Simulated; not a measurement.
# AlGaN2: an axial (c/a) deformation path

Aim: for AlGaN2, follow an axial (c/a) deformation at fixed volume.

Program: an electronic-structure code. Level of theory: DFT PBE, scalar-relativistic, plane waves, PAW. These are calculated values, not measurements.

1 further run of the same task is left out (set aside as unsound or not needed).

**1. Starting point**

Symmetry: P3m1, No. 156, trigonal system. Conventional cell: a = 3.172 Å, b = 3.172 Å, c = 5.143 Å, α = 90.00°, β = 90.00°, γ = 120.00°. Around Al (site symmetry 3m) lie 4 N at 1.91 to 1.92 Å. Around Ga (site symmetry 3m) lie 4 N at 1.95 to 1.98 Å. N (site symmetry 3m) is surrounded by 3 Al at 1.92 Å and 1 Ga at 1.98 Å. N (site symmetry 3m) is surrounded by 1 Al at 1.91 Å and 3 Ga at 1.95 Å.

As a file:

```cif
data_structure
_symmetry_space_group_name_H-M 'P3m1'
_symmetry_Int_Tables_number 156
_cell_length_a 3.1722
_cell_length_b 3.1722
_cell_length_c 5.1428
_cell_angle_alpha 90.000
_cell_angle_beta 90.000
_cell_angle_gamma 120.000
_cell_volume 44.82
loop_
_atom_site_label
_atom_site_type_symbol
_atom_site_symmetry_multiplicity
_atom_site_Wyckoff_symbol
_atom_site_fract_x
_atom_site_fract_y
_atom_site_fract_z
_atom_site_occupancy
Al1 Al 1 a 0.00000 0.00000 0.99930 1
Ga1 Ga 1 c 0.66667 0.33333 0.49727 1
N1 N 1 c 0.66667 0.33333 0.11166 1
N2 N 1 a 0.00000 0.00000 0.62817 1
```

It goes back to an entry of the Materials Project, which need not be the stable form.

It is the result of an earlier relaxation at this level (volume 11.20 Å³/atom; gap on the mesh: 2.69 eV).

**2. The scan: an axial (c/a) deformation path**

At fixed volume and fractional coordinates, lengths along (0.000, 0.000, 1.000) are scaled against those across it; ρ is that ratio over its starting value.

**3. ρ = 0.850**

input.yaml

```yaml
crystal:
  lattice:
    - [3.3488094298, 0.0, 0.0]
    - [-1.6744047149, 2.9001540386, 0.0]
    - [0.0, 0.0, 4.6147005351]
  atoms:
    - { symbol: Al, position: [0.0, 0.0, 0.9992953876] }
    - { symbol: Ga, position: [0.6666666667, 0.3333333333, 0.4972710444] }
    - { symbol: "N", position: [0.6666666667, 0.3333333333, 0.1116634295] }
    - { symbol: "N", position: [0.0, 0.0, 0.6281701485] }
basis:
  ecutwfc: 420
kpoints:
  mp_grid: { grid: [12, 12, 6] }
hamiltonian:
  xc: pbe
scf:
  occupations: { method: gaussian, width: 0.05 }
output:
  forces: true
  stress: true
  eigenvalues: true
```

The run is started by

```
> dft run input.yaml --threads 1 --pin off --max-ram 2560MiB --backend cpu --events-out ev --progress --plain --runs-dir out
```

The log of the run, shortened:

```text
Warning: RAYON_NUM_THREADS=1 ignored (pool sized by the plan → 1); use --threads N
[...]
Pseudopotentials: kind: paw
Pseudopotential: Al, paw, valence charge 3, recommended cutoff 420 eV (normal), Al.paw
Pseudopotential: Ga, paw, valence charge 13, recommended cutoff 420 eV (normal), Ga.paw
Pseudopotential: N, paw, valence charge 5, recommended cutoff 420 eV (normal), N.paw
Functional definition: PBE
[...]
Crystal: 4 atoms, lattice volume = 44.818 Å³
Basis set: ecut = 420 eV, 915 PW (Γ), exchange–correlation on 48×48×64 points (8 copies of the dense FFT grid, shifted against one another)
Bands: 17, of which v1, the nominal top of the filled ones, is band 13 counted from 1 (12 counted from 0)
Symmetry: 6 space group operations
Space group: P3m1 (ITA 156), of the structure as read, at distance tolerance 3.6e-5 Å
k-points: 100 of 864 (time reversal used)
[...]
SCF iter   1: F=—  HF=-5091.151694 eV  |F-HF|=—  |Δ(HF+E_count)|=         —  Δρ=2.49e-3  dr2=2.06e-3  ethr=1.77e-3  ⟨swp⟩=5.3  Hψ=8456  notcnv=0
[...]
SCF iter   6: F=-5091.151971 eV  HF=-5091.151971 eV  |F-HF|=2.93e-9  |Δ(HF+E_count)|=   1.99e-7  Δρ=4.66e-6  dr2=8.87e-9  ethr=3.85e-10  ⟨swp⟩=5.0  Hψ=7735  notcnv=0
[...]
SCF converged after 6 iterations
Free energy (F): -5091.151971 eV
[...]
E sigma→0 (E₀):  -5091.151971 eV
Fermi energy:    9.507641 eV
[...]
--- Forces (eV/Å), atoms counted from 1 ---
  atom   1  Al     0.00000000    -0.00000000     3.18032637
  atom   2  Ga     0.00000000     0.00000000     2.97062273
  atom   3  N      0.00000000     0.00000000    -2.80240071
  atom   4  N      0.00000000    -0.00000000    -3.34854335
[...]
--- Stress (GPa, compression-positive) ---
      -15.700956       0.000000       0.000000
        0.000000     -15.700956       0.000000
        0.000000       0.000000      51.749711
  P = ⅓ Tr σ = 6.7826 GPa (67.826 kbar)
--- Band table (eV; the first three rows and the last of 100) ---
  k-point 0: bands = ["-7.3746", "-6.0942", "-4.9553", "-4.9553", "-4.7894", "-4.7894", "-3.2747", "2.2007", "6.5217", "6.5217", "8.0425", "8.0425", "8.2434", "10.7630", "12.2721", "17.3415", "17.3415"]
[...]
```

It took 3.3 s on 1 thread of Intel Xeon 6975P-C (Granite Rapids), shared host; peak memory 0.43 GiB.

**4. Changed: basis.precision f64, dr2_threshold 1.0e-08, eigensolver.kind davidson**

input.yaml, as its differences from that of step 3:

```diff
@@ -12,2 +12,3 @@
   ecutwfc: 420
+  precision: f64
 kpoints:
@@ -18,5 +19,7 @@
   occupations: { method: gaussian, width: 0.05 }
+  convergence: { dr2_threshold: 1.0e-08 }
+  eigensolver: { kind: davidson }
 output:
   forces: true
+  eigenvalues: true
   stress: true
-  eigenvalues: true
```

The run is started by

```
> dft run input.yaml --threads 1 --pin off --max-ram 2560MiB --backend cpu --events-out ev --progress --plain --runs-dir out
```

The log of the run:

```text
Warning: output.stress: scf.convergence.dr2_threshold = 1e-8 eV is looser than the 4e-10 eV advised for a printed stress (1e-10 eV for each atom of the cell: 4). What an SCF threshold leaves in a stress goes as its square root, and in the free energy as the threshold itself, and one threshold admits the most on a small cell: of the crystals measured, under no hybrid functional and no lock of the moments, on runs that ended without the residual-converged pass, on stresses that held no estimate of that error, the worst erred by over 100 MPa in a component at 1e-7 eV an atom and by under 5 at 1e-10. Set scf.convergence.dr2_threshold to 4e-10 eV or tighter. The threshold is an SCF's pass mark: one that does not reach it within its budget of iterations ends unconverged, or closes short of it on a stop that the run arms, and scf.convergence.dr2_threshold's page says what that costs each kind of run
Warning: RAYON_NUM_THREADS=1 ignored (pool sized by the plan → 1); use --threads N
Engine: dft, x86_64-unknown-linux-gnu
[... 5 set-up lines as earlier in the session ...]
  parameter kappa = 0.804
  parameter beta = 0.06672455060314922
  exchange = pbe_x(kappa = kappa, mu = beta*pi^2/3)
  correlation = pbe_c(beta = beta)
Crystal: 4 atoms, lattice volume = 44.818 Å³
Basis set: ecut = 420 eV, 915 PW (Γ), exchange–correlation on 48×48×64 points (8 copies of the dense FFT grid, shifted against one another)
Bands: 17, of which v1, the nominal top of the filled ones, is band 13 counted from 1 (12 counted from 0)
[... 2 set-up lines as earlier in the session ...]
k-points: 100 of 864 (time reversal used)
Non-local potential: Al, projectors of the file, l = 0: 2, l = 1: 2, l = 2: 1
Non-local potential: Ga, projectors of the file, l = 0: 2, l = 1: 2, l = 2: 3, l = 3: 1
Non-local potential: N, projectors of the file, l = 0: 2, l = 1: 2, l = 2: 1
PAW form: soft (Blöchl's): semilocal exchange-correlation on the pseudo side does not see the compensation charge
PAW one-centre angular grid: Al, 110 points (default); XC on 64 Gauss nodes
PAW one-centre angular grid: Ga, 590 points (default); XC on 64 Gauss nodes
PAW one-centre angular grid: N, 110 points (default); XC on 64 Gauss nodes
Initial density: superposition of atomic densities (neutral atoms: chi_scale 0, normalization atom), corrected by the library's trained network
Initial wavefunctions: pseudopotential atomic-orbital guess
Functional: x = pbe(κ = 0.804, μ = 0.2195149727645171), c = pbe(β = 0.06672455060314922)
SCF iter   1: F=—  HF=-5091.151159 eV  |F-HF|=—  |Δ(HF+E_count)|=         —  Δρ=2.56e-3  dr2=2.14e-3  ethr=1.77e-3  ⟨swp⟩=8.6  Hψ=8416  notcnv=0
preconditioner: auto → none  [insulator: Δε(μ)=2.511 eV  Ē_g=15.304 eV  σ=0.050 eV  W_gap=1.00  n_scr=8 (ndim 8)  ℏωp=28.3 eV  f_vac=0.000  D(μ)=0.00/eV (n_scr^D=0)  ε∞_Penn≈4.4]
SCF iter   2: F=—  HF=-5091.151720 eV  |F-HF|=—  |Δ(HF+E_count)|=   5.61e-4  Δρ=1.20e-3  dr2=3.13e-4  ethr=8.23e-6  ⟨swp⟩=4.7  Hψ=5338  notcnv=0  defer=21
iter 3 solved again at ethr=6.77e-8 eV; its pass at ethr=1.20e-6 eV (dr2=1.76e-5 eV) is discarded
SCF iter   3: F=—  HF=-5091.151790 eV  |F-HF|=—  |Δ(HF+E_count)|=   6.91e-5  Δρ=2.81e-4  dr2=1.88e-5  ethr=6.77e-8  ⟨swp⟩=3.8  Hψ=7152  notcnv=0
automatic band count: iteration 3 solves 16 bands in place of 17: the levels show a gap, and the empty bands left out lie too high to hold charge; the band table lists the bands solved (type scf.n_extra_bands for more)
SCF iter   4: F=—  HF=-5091.151971 eV  |F-HF|=—  |Δ(HF+E_count)|=   1.81e-4  Δρ=9.68e-5  dr2=2.53e-6  ethr=6.77e-8  ⟨swp⟩=4.0  Hψ=4573  notcnv=0
SCF iter   5: F=—  HF=-5091.151971 eV  |F-HF|=—  |Δ(HF+E_count)|=   2.09e-8  Δρ=3.48e-5  dr2=2.45e-7  ethr=9.75e-9  ⟨swp⟩=4.0  Hψ=4255  notcnv=0
SCF iter   6: F=—  HF=-5091.151971 eV  |F-HF|=—  |Δ(HF+E_count)|=   2.89e-7  Δρ=7.55e-6  dr2=1.50e-8  ethr=9.41e-10  ⟨swp⟩=3.1  Hψ=3968  notcnv=0
SCF iter   7: F=-5091.151971 eV  HF=-5091.151971 eV  |F-HF|=1.02e-9  |Δ(HF+E_count)|=   1.56e-8  Δρ=2.36e-6  dr2=2.35e-9  ethr=5.77e-11  ⟨swp⟩=3.0  Hψ=3710  notcnv=0
SCF 1 converged in 7 iterations: F = -5091.151971 eV  dr2 = 2.35e-9
  Residual-converged pass: ⟨swp⟩=3.0  Hψ=4057  notcnv=0  max |occ|·‖R‖ = 2.0e-6 eV (tolerance 2.1e-6 eV)  dr2=2.59e-9  dr2_onsite=2.33e-10  max |Δocc| = 3.2e-280
SCF converged after 7 iterations
Free energy (F): -5091.151971 eV
Harris-Foulkes:  -5091.151971 eV  (|F-HF|=1.02e-9)
Internal energy: -5091.151971 eV  (E = F + TS)
E sigma→0 (E₀):  -5091.151971 eV
Fermi energy:    9.507642 eV
--- Per-component energies (eV) ---
  E_band       = -5.203402
  E_kinetic    = 406.404044
  E_local      = -2534.497026  (includes V_loc(G=0)·N_el)
  E_nonlocal   = 530.387086
  E_hartree    = 1147.609975
  E_xc         = -230.422493
  E_vxc        = -241.808650  (∫ρ·V_xc dr)
  E_paw        = -2715.669794  (= ΣΔE_a)
  E_vpaw       = -460.909319  (= ΣTr[D̂ρ^β])
  E_aug_tail   = 0.000065  (compensation charges beyond the density's cutoff)
  E_ewald      = -1694.963828
  E_smearing   = -0.000000  (= −TS)
  E_closure    = -0.000000  (closes the sum)
  Σ components = -5091.151971   (vs F -5091.151971, Δ=0.00e0)
--- Forces (eV/Å), atoms counted from 1 ---
  atom   1  Al     0.00000000    -0.00000000     3.18032342
  atom   2  Ga     0.00000000     0.00000000     2.97069724
  atom   3  N      0.00000000     0.00000000    -2.80249830
  atom   4  N      0.00000000    -0.00000000    -3.34843640
  max |Σ_I F_I| component: 8.60e-5 eV/Å
--- Stress (GPa, compression-positive) ---
      -15.701019       0.000000       0.000000
        0.000000     -15.701019       0.000000
       -0.000000       0.000000      51.749486
  P = ⅓ Tr σ = 6.7825 GPa (67.825 kbar)
--- Band table (eV; the first three rows and the last of 100) ---
  k-point 0: bands = ["-7.3746", "-6.0942", "-4.9554", "-4.9554", "-4.7895", "-4.7895", "-3.2748", "2.2007", "6.5218", "6.5218", "8.0425", "8.0425", "8.2434", "10.7630", "12.2721", "17.3415"]
  k-point 1: bands = ["-7.2572", "-6.1118", "-4.9555", "-4.9555", "-4.7908", "-4.7908", "-3.5965", "2.6586", "6.6101", "6.6101", "7.6757", "7.9520", "7.9520", "11.2721", "12.4669", "17.2625"]
  k-point 2: bands = ["-6.9491", "-6.1880", "-4.9559", "-4.9559", "-4.7936", "-4.7936", "-4.2012", "3.6827", "6.6028", "6.8407", "6.8407", "7.7152", "7.7152", "12.1324", "12.8961", "17.2360"]
  k-point 99: bands = ["-6.0674", "-6.0331", "-4.9015", "-4.8568", "-4.7916", "-3.8823", "-3.4647", "1.9451", "3.0409", "4.2721", "4.5829", "7.4655", "7.8504", "15.5231", "15.9170", "15.9780"]
```

Run time: 5.3 s. Hardware: 1 thread of Intel Xeon 6975P-C (Granite Rapids), shared host; peak memory 0.4 GiB.

```csv
run,ending,energy change,pressure (GPa),gap (eV),force (eV/Å),cycles,time
step 3,converged,0,6.8,2.51,3.35,6,3.3 s
variant,converged,0.0 meV/atom,6.8,2.51,3.35,7,5.3 s
```

With the changed arithmetic precision, convergence setting and solver the energy agrees within 0.5 meV/atom. Cost: 7 SCF cycles against 6, 5.3 s against 3.3 s.

**5. At ρ = 1.200**

input.yaml, as its differences from that of step 3:

```diff
@@ -2,5 +2,5 @@
   lattice:
-    - [3.3488094298, 0.0, 0.0]
-    - [-1.6744047149, 2.9001540386, 0.0]
-    - [0.0, 0.0, 4.6147005351]
+    - [2.9851740693, 0.0, 0.0]
+    - [-1.4925870347, 2.5852365787, 0.0]
+    - [0.0, 0.0, 5.8074445285]
   atoms:
```

The run is started by

```
> dft run input.yaml --threads 1 --pin off --max-ram 2560MiB --backend cpu --events-out ev --progress --plain --runs-dir out
```

The log of the run, shortened:

```text
Warning: RAYON_NUM_THREADS=1 ignored (pool sized by the plan → 1); use --threads N
[...]
[... 5 set-up lines as earlier in the session ...]
[...]
Crystal: 4 atoms, lattice volume = 44.818 Å³
Basis set: ecut = 420 eV, 835 PW (Γ), exchange–correlation on 40×40×80 points (8 copies of the dense FFT grid, shifted against one another)
Bands: 17, of which v1, the nominal top of the filled ones, is band 13 counted from 1 (12 counted from 0)
[... 2 set-up lines as earlier in the session ...]
k-points: 100 of 864 (time reversal used)
[...]
SCF iter   7: F=-5091.084613 eV  HF=-5091.084613 eV  |F-HF|=2.43e-9  |Δ(HF+E_count)|=   9.03e-9  Δρ=3.65e-6  dr2=4.07e-9  ethr=3.85e-10  ⟨swp⟩=4.0  Hψ=5902  notcnv=0
[...]
SCF converged after 7 iterations
Free energy (F): -5091.084613 eV
[...]
E sigma→0 (E₀):  -5091.084613 eV
Fermi energy:    9.251774 eV
[...]
--- Forces (eV/Å), atoms counted from 1 ---
  atom   1  Al    -0.00000000     0.00000000    -0.53065480
  atom   2  Ga     0.00000000    -0.00000000    -0.67780206
  atom   3  N     -0.00000000    -0.00000000     0.41452448
  atom   4  N     -0.00000000     0.00000000     0.79396365
[...]
--- Stress (GPa, compression-positive) ---
       28.104098      -0.000000       0.000000
       -0.000000      28.104098       0.000000
        0.000000       0.000000     -31.107318
  P = ⅓ Tr σ = 8.3670 GPa (83.670 kbar)
--- Band table (eV; the first three rows and the last of 100) ---
  k-point 0: bands = ["-7.4994", "-6.3506", "-5.1570", "-5.1570", "-4.8330", "-4.8330", "-4.5504", "1.4623", "7.3676", "7.7552", "7.7552", "8.6316", "8.6316", "9.8705", "15.1048", "16.6846", "18.1957"]
[...]
```

It took 3.6 s on 1 thread of Intel Xeon 6975P-C (Granite Rapids), shared host; peak memory 0.44 GiB.

**6. A run with other settings**

input.yaml, as its differences from that of step 5:

```diff
@@ -11,3 +11,3 @@
 basis:
-  ecutwfc: 420
+  ecutwfc: "80 eV"
 kpoints:
@@ -18,5 +18,6 @@
   occupations: { method: gaussian, width: 0.05 }
+  max_iter: 50
 output:
   forces: true
+  eigenvalues: true
   stress: true
-  eigenvalues: true
```

The run is started by

```
> dft run input.yaml --threads 1 --pin off --max-ram 2560MiB --backend cpu --events-out ev --progress --plain --runs-dir out
```

The log of the run, shortened:

```text
Warning: basis.ecutwfc = 80 eV is below the records' recommended 420 eV, and the density's cutoff is lower with it unless basis.ecutrho_ratio is high enough to keep the records' density cutoff: compare with a run at a higher cutoff
Warning: RAYON_NUM_THREADS=1 ignored (pool sized by the plan → 1); use --threads N
[...]
[... 5 set-up lines as earlier in the session ...]
[...]
Crystal: 4 atoms, lattice volume = 44.818 Å³
Basis set: ecut = 80 eV, 69 PW (Γ), exchange–correlation on 18×18×36 points (8 copies of the dense FFT grid, shifted against one another)
Bands: 17, of which v1, the nominal top of the filled ones, is band 13 counted from 1 (12 counted from 0)
[... 1 set-up line as earlier in the session ...]
[...]
SCF iter  10: F=-4717.324078 eV  HF=-4717.324078 eV  |F-HF|=3.55e-8  |Δ(HF+E_count)|=   4.04e-7  Δρ=8.64e-6  dr2=5.65e-8  ethr=3.85e-10  ⟨swp⟩=6.3  Hψ=9455  notcnv=0
[...]
SCF converged after 10 iterations
Free energy (F): -4717.324078 eV
[...]
E sigma→0 (E₀):  -4717.323405 eV
Entropy (-TS):   -0.001346 eV (-0.337 meV/atom)
Fermi energy:    9.603404 eV
[...]
--- Forces (eV/Å), atoms counted from 1 ---
  atom   1  Al     0.00000000     0.00000000    -1.17401478
  atom   2  Ga    -0.00000000     0.00000000     5.18178467
  atom   3  N     -0.00000000    -0.00000000     7.44101892
  atom   4  N      0.00000000     0.00000000   -11.46459663
[...]
--- Stress (GPa, compression-positive) ---
      -73.408137      -0.000000       0.000000
       -0.000000     -73.408137       0.000000
        0.000000       0.000000    -110.965796
  P = ⅓ Tr σ = -85.9274 GPa (-859.274 kbar)
--- Band table (eV; the first three rows and the last of 100) ---
  k-point 0: bands = ["-18.2606", "-15.9253", "-15.9253", "-14.3215", "-12.1468", "-11.7413", "-11.7413", "-1.6151", "5.2303", "8.8625", "8.9640", "8.9640", "10.4885", "11.3682", "11.3682", "15.5786", "16.1282"]
[...]
```

Run time: 1.4 s. Hardware: 1 thread of Intel Xeon 6975P-C (Granite Rapids), shared host; peak memory 0.3 GiB.

**7. Checking the result**

The program finished normally, with warnings (cutoff below recommended). It gives a pressure of -86 GPa and a largest force of 11.5 eV/Å, far from the sound run.

The suspect setting: basis.ecutwfc is 80 eV. The basis cutoff is far too low: the plane waves can't represent the orbitals near the cores. The potentials' recommended cutoff is 420 eV.

The way back: set basis.ecutwfc to 420.

```csv
run,ending,energy change,pressure (GPa),gap (eV),force (eV/Å),cycles,time
step 5,converged,0,8.4,1.24,0.79,7,3.6 s
altered,converged,+93.44 eV/atom,-85.9,0.00,11.46,10,1.4 s
```

Changing the cutoff moves the energy by +93.44 eV/atom, and the pressure goes from 8.4 to -85.9 GPa, the gap on the mesh closes (it was 1.24 eV) and the largest force goes from 0.79 to 11.46 eV/Å. The lower cutoff gives the higher energy: the smaller basis describes the state less well. The log warns that the cutoff is under what these potentials recommend, so the shift is basis error. Cost: 10 SCF cycles against 7, 1.4 s against 3.6 s.

**8. Point ρ = 0.920**

input.yaml, as its differences from that of step 5:

```diff
@@ -2,5 +2,5 @@
   lattice:
-    - [2.9851740693, 0.0, 0.0]
-    - [-1.4925870347, 2.5852365787, 0.0]
-    - [0.0, 0.0, 5.8074445285]
+    - [3.2616257968, 0.0, 0.0]
+    - [-1.6308128984, 2.8246507976, 0.0]
+    - [0.0, 0.0, 4.8647006874]
   atoms:
```

The run is started by

```
> dft run input.yaml --threads 1 --pin off --max-ram 2560MiB --backend cpu --events-out ev --progress --plain --runs-dir out
```

The log of the run, shortened:

```text
[...]
SCF converged after 6 iterations
Free energy (F): -5091.886397 eV
[...]
E sigma→0 (E₀):  -5091.886397 eV
Fermi energy:    9.559331 eV
[...]
--- Forces (eV/Å), atoms counted from 1 ---
  atom   1  Al     0.00000000    -0.00000000     1.18543401
  atom   2  Ga    -0.00000000     0.00000000     1.12011768
  atom   3  N     -0.00000000     0.00000000    -1.02983786
  atom   4  N      0.00000000    -0.00000000    -1.27568267
[...]
--- Stress (GPa, compression-positive) ---
       -9.343732      -0.000000      -0.000000
       -0.000000      -9.343732       0.000000
       -0.000000       0.000000      23.348738
  P = ⅓ Tr σ = 1.5538 GPa (15.538 kbar)
--- Band table (eV; the first three rows and the last of 100) ---
  k-point 0: bands = ["-7.2746", "-6.0562", "-4.9455", "-4.9455", "-4.7358", "-4.7358", "-3.6009", "1.9586", "6.8321", "6.8321", "8.1018", "8.1018", "8.2363", "10.8824", "12.8633", "17.9151", "17.9151"]
[...]
```

Run time: 3.6 s. Hardware: 1 thread of Intel Xeon 6975P-C (Granite Rapids), shared host; peak memory 0.41 GiB.

**9. Variant: ecutwfc 500 eV, xc revpbe**

input.yaml, as its differences from that of step 8:

```diff
@@ -11,3 +11,3 @@
 basis:
-  ecutwfc: 420
+  ecutwfc: "500 eV"
 kpoints:
@@ -15,3 +15,3 @@
 hamiltonian:
-  xc: pbe
+  xc: revpbe
 scf:
@@ -20,3 +20,3 @@
   forces: true
+  eigenvalues: true
   stress: true
-  eigenvalues: true
```

The run is started by

```
> dft run input.yaml --threads 1 --pin off --max-ram 2560MiB --backend cpu --events-out ev --progress --plain --runs-dir out
```

The log of the run, shortened:

```text
Warning: RAYON_NUM_THREADS=1 ignored (pool sized by the plan → 1); use --threads N
[...]
[... 4 set-up lines as earlier in the session ...]
Functional definition: revPBE
[...]
Crystal: 4 atoms, lattice volume = 44.818 Å³
Basis set: ecut = 500 eV, 1139 PW (Γ), exchange–correlation on 48×48×72 points (8 copies of the dense FFT grid, shifted against one another)
Bands: 17, of which v1, the nominal top of the filled ones, is band 13 counted from 1 (12 counted from 0)
[... 2 set-up lines as earlier in the session ...]
k-points: 100 of 864 (time reversal used)
[...]
SCF iter   6: F=-5100.072487 eV  HF=-5100.072487 eV  |F-HF|=5.62e-9  |Δ(HF+E_count)|=   1.99e-7  Δρ=4.66e-6  dr2=1.70e-8  ethr=3.85e-10  ⟨swp⟩=5.0  Hψ=8019  notcnv=0
[...]
SCF converged after 6 iterations
Free energy (F): -5100.072487 eV
[...]
E sigma→0 (E₀):  -5100.072487 eV
Fermi energy:    9.675107 eV
[...]
--- Forces (eV/Å), atoms counted from 1 ---
  atom   1  Al     0.00000000    -0.00000000     1.23001648
  atom   2  Ga    -0.00000000     0.00000000     1.15004119
  atom   3  N     -0.00000000     0.00000000    -1.08036410
  atom   4  N      0.00000000    -0.00000000    -1.29970494
[...]
--- Stress (GPa, compression-positive) ---
       -6.647701      -0.000000      -0.000000
        0.000000      -6.647701       0.000000
       -0.000000       0.000000      26.275166
  P = ⅓ Tr σ = 4.3266 GPa (43.266 kbar)
--- Band table (eV; the first three rows and the last of 100) ---
  k-point 0: bands = ["-7.2097", "-5.9824", "-4.8429", "-4.8429", "-4.6330", "-4.6330", "-3.5298", "2.0760", "6.9300", "6.9300", "8.2002", "8.2002", "8.3368", "11.0135", "13.0233", "18.0755", "18.0756"]
[...]
```

Run time: 4.8 s. Hardware: 1 thread of Intel Xeon 6975P-C (Granite Rapids), shared host; peak memory 0.45 GiB.

```csv
run,ending,energy change,pressure (GPa),gap (eV),force (eV/Å),cycles,time
step 8,converged,-,1.6,2.65,1.28,6,3.6 s
variant,converged,not comparable,4.3,2.68,1.30,6,4.8 s
```

Total energies don't compare across a change of functional; the pressure goes from 1.6 to 4.3 GPa, the gap on the mesh goes from 2.65 to 2.68 eV and the largest force goes from 1.28 to 1.30 eV/Å. The cutoff changed too.

(Continued in part 2 of 2.)
